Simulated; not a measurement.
# SiAgPt5: one candidate structure

Where does SiAgPt5 go from the start given, structure listed in a database for this formula (P4/mmm, No. 123)?

Computed with an electronic-structure code (DFT r2SCAN, scalar-relativistic, plane waves, PAW, unless a step's input says otherwise).

## Step 1: The structure to begin with

Symmetry: P4/mmm, No. 123, tetragonal system. Conventional cell: a = 3.974 Å, b = 3.974 Å, c = 7.104 Å, α = 90.00°, β = 90.00°, γ = 90.00°. Si (site symmetry 4/mmm) has 8 Pt at 2.46 Å in its first shell of neighbours. Around Ag (site symmetry 4/mmm) lie 12 Pt at 2.81 to 2.89 Å. Around Pt (site symmetry 2mm) lie 2 Si at 2.46 Å and 7 Pt at 2.81 to 2.90 Å and 2 Ag at 2.89 Å. Around Pt (site symmetry 4/mmm) lie 4 Ag at 2.81 Å and 8 Pt at 2.89 Å.

Structure file:

```xyz
7
Lattice="3.9738 0.0000 0.0000 0.0000 3.9738 0.0000 0.0000 0.0000 7.1037" Properties=species:S:1:pos:R:3 pbc="T T T"
Si    0.0000    0.0000    3.5518
Ag    1.9869    1.9869    0.0000
Pt    0.0000    1.9869    2.1011
Pt    0.0000    1.9869    5.0026
Pt    1.9869    0.0000    2.1011
Pt    1.9869    0.0000    5.0026
Pt    0.0000    0.0000    0.0000
```

## Step 2: Probe: one point at the start

File input.yaml:

```yaml
crystal:
  lattice:
    - [3.973763, 0.0, 0.0]
    - [0.0, 3.973763, 0.0]
    - [0.0, 0.0, 7.103693]
  atoms:
    - { symbol: Si, position: [0.0, 0.0, 0.5] }
    - { symbol: Ag, position: [0.5, 0.5, 0.0] }
    - { symbol: Pt, position: [0.0, 0.5, 0.295779] }
    - { symbol: Pt, position: [0.0, 0.5, 0.704221] }
    - { symbol: Pt, position: [0.5, 0.0, 0.295779] }
    - { symbol: Pt, position: [0.5, 0.0, 0.704221] }
    - { symbol: Pt, position: [0.0, 0.0, 0.0] }
basis:
  ecutwfc: 500
kpoints:
  mp_grid: { grid: [4, 4, 4] }
hamiltonian:
  xc: r2scan
scf:
  occupations: { method: gaussian, width: 0.1 }
  lower_state_search: "off"
output:
  forces: true
  stress: true
  eigenvalues: true
```

Run with:

```bash
dft run input.yaml --threads 1 --pin off --max-ram 2560MiB --backend cpu --events-out ev --progress --plain --runs-dir out
```

The program printed (excerpt; [...] marks lines left out):

```text
Warning: RAYON_NUM_THREADS=1 ignored (pool sized by the plan → 1); use --threads N
[...]
Pseudopotentials: kind: paw
Pseudopotential: Si, paw, valence charge 4, recommended cutoff 500 eV (meta_gga), Si.paw
Pseudopotential: Ag, paw, valence charge 19, recommended cutoff 500 eV (meta_gga), Ag.paw
Pseudopotential: Pt, paw, valence charge 18, recommended cutoff 500 eV (meta_gga), Pt.paw
Functional definition: r2SCAN
[...]
Crystal: 7 atoms, lattice volume = 112.173 Å³
Basis set: ecut = 500 eV, 2857 PW (Γ), exchange–correlation on 120×120×216 points (64 copies of the dense FFT grid, shifted against one another)
Bands: 68, of which v1, the nominal top of the filled ones, is band 57 counted from 1 (56 counted from 0)
[...]
Free energy (F): -70929.224465 eV
[...]
E sigma→0 (E₀):  -70929.212546 eV
Entropy (-TS):   -0.023839 eV (-3.406 meV/atom)
Fermi energy:    18.715525 eV
[...]
--- Forces (eV/Å), atoms counted from 1 ---
  atom   1  Si    -0.00000000     0.00000000     0.00000000
  atom   2  Ag     0.00000000    -0.00000000     0.00000000
  atom   3  Pt     0.00000000     0.00000000     0.13249826
  atom   4  Pt     0.00000000     0.00000000    -0.13249826
  atom   5  Pt     0.00000000     0.00000000     0.13249826
  atom   6  Pt     0.00000000     0.00000000    -0.13249826
  atom   7  Pt     0.00000000     0.00000000     0.00000000
[...]
--- Stress (GPa, compression-positive) ---
       -5.870613       0.000000       0.000000
        0.000000      -5.870613       0.000000
        0.000000       0.000000      -5.379615
  P = ⅓ Tr σ = -5.7069 GPa (-57.069 kbar)
--- Band table (eV; the first three rows and the last of 18) ---
[...]
```

It took 13 s on 1 thread of Intel Xeon Platinum 8488C (Sapphire Rapids), shared host; peak memory 0.71 GiB.

The probe gives pressure -5.7 GPa, largest force 0.13 eV/Å, gap on this mesh none (metal). Stress or forces are large, so a loose relaxation on a coarse mesh comes first.

[end of part 1 of 4]
